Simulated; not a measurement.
# CH5Cl2InS: one molecule under many settings, part 2 of 2

Gaussian basis; the settings change from run to run. Earlier steps stand in the parts before.

## (7) BLYP/def2-TZVPD

Options: a grid of angular degree 23, D3(BJ) with three-body dispersion.

in.yaml

```yaml
crystal:
  periodic: [false, false, false]
  atoms:
    - {symbol: C, position_ang: [-1.858594, -0.314715, 0.510323]}
    - {symbol: In, position_ang: [-0.154720, 0.441184, -0.520540]}
    - {symbol: S, position_ang: [2.115520, -0.697853, 0.663112]}
    - {symbol: Cl, position_ang: [0.509883, -0.349400, -2.639468]}
    - {symbol: Cl, position_ang: [0.700496, 2.607695, -0.157007]}
    - {symbol: H, position_ang: [-1.899149, -1.397460, 0.399032]}
    - {symbol: H, position_ang: [-1.792665, -0.049283, 1.564665]}
    - {symbol: H, position_ang: [-2.758474, 0.126665, 0.082475]}
    - {symbol: H, position_ang: [2.655225, 0.535079, 0.679777]}
    - {symbol: H, position_ang: [2.565479, -0.953114, -0.579469]}
basis:
  gaussian: {orbitals: def2-TZVPD, final_grid: {core_spheres: 8, valence_spheres: 7, degree: 23}}
hamiltonian: {xc: {name: BLYP}, dispersion: d3bjatm}
output: {forces: true}
```

Started as:

```bash
$ dft run in.yaml --threads 4 --pin off --events-out ev --progress --plain --max-ram 11315MiB
```

Output:

```text
Functional definition: BLYP
  name "BLYP"
  cite "Becke, Phys. Rev. A 38, 3098 (1988) doi:10.1103/PhysRevA.38.3098"
  cite "Lee, Yang & Parr, Phys. Rev. B 37, 785 (1988) doi:10.1103/PhysRevB.37.785"
  parameter beta = 0.0042
  parameter a = 0.04918
  parameter b = 0.132
  parameter c = 0.2533
  parameter d = 0.349
  exchange = b88_x(beta = beta)
  correlation = lyp_c(a = a, b = b, c = c, d = d)
1713 factors; their error is unknown
mean field evaluation 1: about -42162.6210 eV, gradient 7.5e1 eV
mean field evaluation 2: about -42136.3699 eV, gradient 1.1e2 eV
mean field evaluation 4: about -42175.5411 eV, gradient 1.3e1 eV
mean field evaluation 8: about -42175.8927 eV, gradient 2.8e-1 eV
mean field evaluation 16: about -42175.8616 eV, gradient 3.5e-3 eV
mean field -42175.86155021 eV, -1549.9343241444 hartree, gradient 5.3e-5 eV, S^2 0.000000; 0 other end points of the search recorded, 0 dependent functions left out
the calculation of the forces begins
reference -42175.86200999 eV, -1549.9343410410 hartree; 41, 41 occupied and 235, 235 virtual orbitals, 1713 factors
Total energy: -42176.50927807 eV, -1549.9581277044 hartree
Atom 0 at    -1.858594    -0.314715     0.510323 Å, force    -0.308298    -0.136578     0.187379 eV/Å
Atom 1 at    -0.154720     0.441184    -0.520540 Å, force    -0.164090    -0.062758     0.088023 eV/Å
Atom 2 at     2.115520    -0.697853     0.663112 Å, force     0.015620    -0.295226     0.348525 eV/Å
Atom 3 at     0.509883    -0.349400    -2.639468 Å, force     0.155326    -0.197474    -0.547183 eV/Å
Atom 4 at     0.700496     2.607695    -0.157007 Å, force     0.203002     0.558739     0.088879 eV/Å
Atom 5 at    -1.899149    -1.397460     0.399032 Å, force     0.003325    -0.163270    -0.022452 eV/Å
Atom 6 at    -1.792665    -0.049283     1.564665 Å, force     0.022279     0.045196     0.156001 eV/Å
Atom 7 at    -2.758474     0.126665     0.082475 Å, force    -0.127679     0.072538    -0.073011 eV/Å
Atom 8 at     2.655225     0.535079     0.679777 Å, force     0.108471     0.220297    -0.002395 eV/Å
Atom 9 at     2.565479    -0.953114    -0.579469 Å, force     0.092043    -0.041464    -0.223766 eV/Å
Dipole moment:     0.071618    -0.512828     0.607020 e Å
```

It took 3.3 s on 4 threads of Arm Neoverse V2, shared host; peak memory 0.5 GiB.

Largest force 0.602 eV/Å, dipole 3.83 D.

## (8) B3LYP5/ANO-RCC-VTZP

Options: the search for lower states set to light.

Changes to in.yaml since step 7:

```diff
@@ -14,4 +14,4 @@
 basis:
-  gaussian: {orbitals: def2-TZVPD, final_grid: {core_spheres: 8, valence_spheres: 7, degree: 23}}
-hamiltonian: {xc: {name: BLYP}, dispersion: d3bjatm}
-output: {forces: true}
+  gaussian: {orbitals: ANO-RCC-VTZP}
+hamiltonian: {xc: {name: B3LYP5}}
+scf: {lower_state_search: light}
```

Launched as before.

Output:

```text
Functional definition: B3LYP5
  name "B3LYP5"
  cite "Stephens, Devlin, Chabalowski & Frisch, J. Phys. Chem. 98, 11623 (1994) doi:10.1021/j100096a001"
  cite "Becke, Phys. Rev. A 38, 3098 (1988) doi:10.1103/PhysRevA.38.3098"
  cite "Lee, Yang & Parr, Phys. Rev. B 37, 785 (1988) doi:10.1103/PhysRevB.37.785"
  cite "Vosko, Wilk & Nusair, Can. J. Phys. 58, 1200 (1980) doi:10.1139/p80-159"
  parameter a0 = 0.2
  parameter ax = 0.72
  parameter ac = 0.81
  exchange = (1 - a0 - ax)*slater_x + ax*b88_x + a0*exact_x
  correlation = (1 - ac)*vwn5_c + ac*lyp_c
2277 factors; their error is unknown
mean field evaluation 1: about -197122.9595 eV, gradient 6.2e1 eV
mean field evaluation 2: about -197114.2525 eV, gradient 8.0e1 eV
mean field evaluation 4: about -197131.8112 eV, gradient 4.2e0 eV
mean field evaluation 8: about -197132.0566 eV, gradient 1.8e-1 eV
mean field evaluation 16: about -197132.0567 eV, gradient 3.9e-5 eV
mean field -197132.05667501 eV, -7244.4694618993 hartree, gradient 3.9e-5 eV, S^2 0.000000; 0 other end points of the search recorded, 0 dependent functions left out
reference -197132.05702262 eV, -7244.4694746738 hartree; 55, 55 occupied and 215, 215 virtual orbitals, 2277 factors
Total energy: -197132.05702262 eV, -7244.4694746738 hartree
Relativity: scalar
```

Wall time 13 s (4 threads of Arm Neoverse V2, shared host); peak memory 1.3 GiB.

## (9) PBE0-DH/def2-SVP

Set apart from the defaults: multiplicity 3.

Changes to in.yaml since step 8:

```diff
@@ -14,4 +14,5 @@
 basis:
-  gaussian: {orbitals: ANO-RCC-VTZP}
-hamiltonian: {xc: {name: B3LYP5}}
-scf: {lower_state_search: light}
+  gaussian: {orbitals: def2-SVP}
+magnetization: {spin_polarized: true, initial_magnetization: 2}
+hamiltonian: {xc: {name: PBE0-DH}}
+output: {forces: true}
```

Same command.

Output:

```text
Functional definition: PBE0-DH
  name "PBE0-DH"
  cite "Brémond & Adamo, J. Chem. Phys. 135, 024106 (2011) doi:10.1063/1.3604569"
  cite "Perdew, Burke & Ernzerhof, Phys. Rev. Lett. 77, 3865 (1996) doi:10.1103/PhysRevLett.77.3865"
  parameter a = 1/2
  parameter c = 1/8
  exchange = (1 - a)*pbe_x + a*exact_x
  correlation = (1 - c)*pbe_c + c*(mp2_os + mp2_ss)
1228 factors; integrals over basis functions are off by at most 1.3e-3 eV
mean field evaluation 1: about -42130.3700 eV, gradient 3.1e1 eV
mean field evaluation 2: about -42130.3856 eV, gradient 3.1e1 eV
mean field evaluation 4: about -42135.2880 eV, gradient 1.2e1 eV
mean field evaluation 8: about -42137.6477 eV, gradient 2.5e0 eV
mean field evaluation 16: about -42137.8413 eV, gradient 3.1e-2 eV
mean field evaluation 32: about -42137.8413 eV, gradient 1.3e-5 eV
mean field evaluation 64: about -42133.2232 eV, gradient 2.3e1 eV
mean field evaluation 96: about -42137.0991 eV, gradient 2.8e0 eV
mean field -42137.84130824 eV, -1548.5371060232 hartree, gradient 5.7e-6 eV, S^2 2.009911; 6 other end points of the search recorded, 0 dependent functions left out
20 core orbitals not correlated: weight in the atoms' cores, before any rotation towards them, 1.000 or more for the frozen orbitals, at most 0.000 for the correlated occupied ones
reference -42137.84133304 eV, -1548.5371069344 hartree; 22, 20 occupied and 77, 79 virtual orbitals, 1228 factors
second order -21.81046502 eV of doubles, -0.00000000 eV of singles
the calculation of the forces begins
Total energy: -42140.56764116 eV, -1548.6372969101 hartree
Atom 0 at    -1.858594    -0.314715     0.510323 Å, force    -4.552108    -2.075567     2.821396 eV/Å
Atom 1 at    -0.154720     0.441184    -0.520540 Å, force     1.868166     1.052770    -1.395305 eV/Å
Atom 2 at     2.115520    -0.697853     0.663112 Å, force     0.706570    -0.354606     0.369936 eV/Å
Atom 3 at     0.509883    -0.349400    -2.639468 Å, force     0.392433    -0.991926    -1.764119 eV/Å
Atom 4 at     0.700496     2.607695    -0.157007 Å, force     0.577556     1.873110     0.641140 eV/Å
Atom 5 at    -1.899149    -1.397460     0.399032 Å, force     0.503227    -0.316542    -0.353074 eV/Å
Atom 6 at    -1.792665    -0.049283     1.564665 Å, force     0.556674     0.347022     0.221579 eV/Å
Atom 7 at    -2.758474     0.126665     0.082475 Å, force     0.143877     0.462687    -0.550720 eV/Å
Atom 8 at     2.655225     0.535079     0.679777 Å, force    -0.096678     0.023129     0.022370 eV/Å
Atom 9 at     2.565479    -0.953114    -0.579469 Å, force    -0.099716    -0.020078    -0.013204 eV/Å
Dipole moment:    -0.108418    -0.603591     0.729022 e Å
```

It took 24 s on 4 threads of Arm Neoverse V2, shared host; peak memory 0.74 GiB.

Largest force 5.744 eV/Å, dipole 4.58 D, ⟨S²⟩ 2.010.

## (10) PBEsol/STO-3G

Options: D4 dispersion.

Changes to in.yaml since step 9:

```diff
@@ -14,5 +14,4 @@
 basis:
-  gaussian: {orbitals: def2-SVP}
-magnetization: {spin_polarized: true, initial_magnetization: 2}
-hamiltonian: {xc: {name: PBE0-DH}}
+  gaussian: {orbitals: STO-3G}
+hamiltonian: {xc: {name: PBEsol}, dispersion: d4}
 output: {forces: true}
```

The command is unchanged.

Output:

```text
Functional definition: PBEsol
  name "PBEsol"
  cite "Perdew et al., Phys. Rev. Lett. 100, 136406 (2008) doi:10.1103/PhysRevLett.100.136406"
  cite "Perdew, Burke & Ernzerhof, Phys. Rev. Lett. 77, 3865 (1996) doi:10.1103/PhysRevLett.77.3865"
  parent pbesol
  exchange = pbesol_x
  correlation = pbesol_c
795 factors; integrals over basis functions are off by at most 7.1e-5 eV
mean field evaluation 1: about -191123.2139 eV, gradient 3.2e1 eV
mean field evaluation 2: about -191121.6687 eV, gradient 3.7e1 eV
mean field evaluation 4: about -191127.8679 eV, gradient 1.5e0 eV
mean field evaluation 8: about -191127.8161 eV, gradient 2.5e-2 eV
mean field -191127.81612895 eV, -7023.8176916520 hartree, gradient 4.3e-5 eV, S^2 0.000000; 0 other end points of the search recorded, 0 dependent functions left out
the calculation of the forces begins
reference -191127.81615548 eV, -7023.8176926270 hartree; 55, 55 occupied and 9, 9 virtual orbitals, 795 factors
Total energy: -191127.92479601 eV, -7023.8216850928 hartree
Atom 0 at    -1.858594    -0.314715     0.510323 Å, force     2.328316     1.010380    -1.379770 eV/Å
Atom 1 at    -0.154720     0.441184    -0.520540 Å, force    -0.436942    -0.366559     0.470261 eV/Å
Atom 2 at     2.115520    -0.697853     0.663112 Å, force    -1.536260    -0.257066     0.414279 eV/Å
Atom 3 at     0.509883    -0.349400    -2.639468 Å, force    -0.183574     0.405443     1.024969 eV/Å
Atom 4 at     0.700496     2.607695    -0.157007 Å, force    -0.277852    -1.062981    -0.206279 eV/Å
Atom 5 at    -1.899149    -1.397460     0.399032 Å, force    -0.209749    -0.444257     0.101603 eV/Å
Atom 6 at    -1.792665    -0.049283     1.564665 Å, force    -0.173660    -0.018791     0.468327 eV/Å
Atom 7 at    -2.758474     0.126665     0.082475 Å, force    -0.450551     0.066243    -0.036929 eV/Å
Atom 8 at     2.655225     0.535079     0.679777 Å, force     0.497190     0.780160    -0.051108 eV/Å
Atom 9 at     2.565479    -0.953114    -0.579469 Å, force     0.443083    -0.112572    -0.805353 eV/Å
Dipole moment:     0.430280    -0.589364     0.671613 e Å
```

Wall time 1.1 s (4 threads of Arm Neoverse V2, shared host).

Largest force 2.889 eV/Å, dipole 4.76 D.

## (11) All runs side by side

```
              level  charge  multiplicity  geometry  functions  energy (eV)   time
  wB97M-V/def2-SVPD       0             1   relaxed        173   -42161.110   54 s
    r2SCAN/def2-SVP       0             1   relaxed        119   -42163.387  3.1 s
   BHLYP/def2-mTZVP       0             1   relaxed        136   -42174.862  1.9 s
  PBE0-DH/def2-TZVP       0             1   relaxed        222   -42161.488  3.7 s
   SVWN5/def2-TZVPD      -1             2    shaken        276   -42039.679  7.5 s
    BLYP/def2-TZVPD       0             1   relaxed        276   -42176.509  3.3 s
B3LYP5/ANO-RCC-VTZP       0             1   relaxed        270  -197132.057   13 s
   PBE0-DH/def2-SVP       0             3   relaxed        119   -42140.568   24 s
      PBEsol/STO-3G       0             1   relaxed         64  -191127.925  1.1 s
```

## (12) Outcome

What follows sums up all 2 parts.

```
                                         quantity                    value
                                             runs                        9
                                         quickest     PBEsol/STO-3G, 1.1 s
                                          slowest  wB97M-V/def2-SVPD, 54 s
spread of total energies, same state and geometry              154970.9 eV
                  dipole, same state and geometry           3.83 to 4.76 D
```

Run time spans a factor of 51, from PBEsol/STO-3G to wB97M-V/def2-SVPD. The jobs differ in tasks and options as well as level. Total energies at one charge and spin differ by 154971 eV between levels, so only differences within one level mean anything. Some of these runs are scalar-relativistic and others not, which shifts the totals of all-electron atoms past neon by several eV an atom and more; core potentials, where a basis has them, take the core out of the total altogether. At the PBE0-D4/def2-TZVP geometry and in the same state, the sound runs without point charges leave forces up to 2.89 eV/Å (PBEsol/STO-3G).
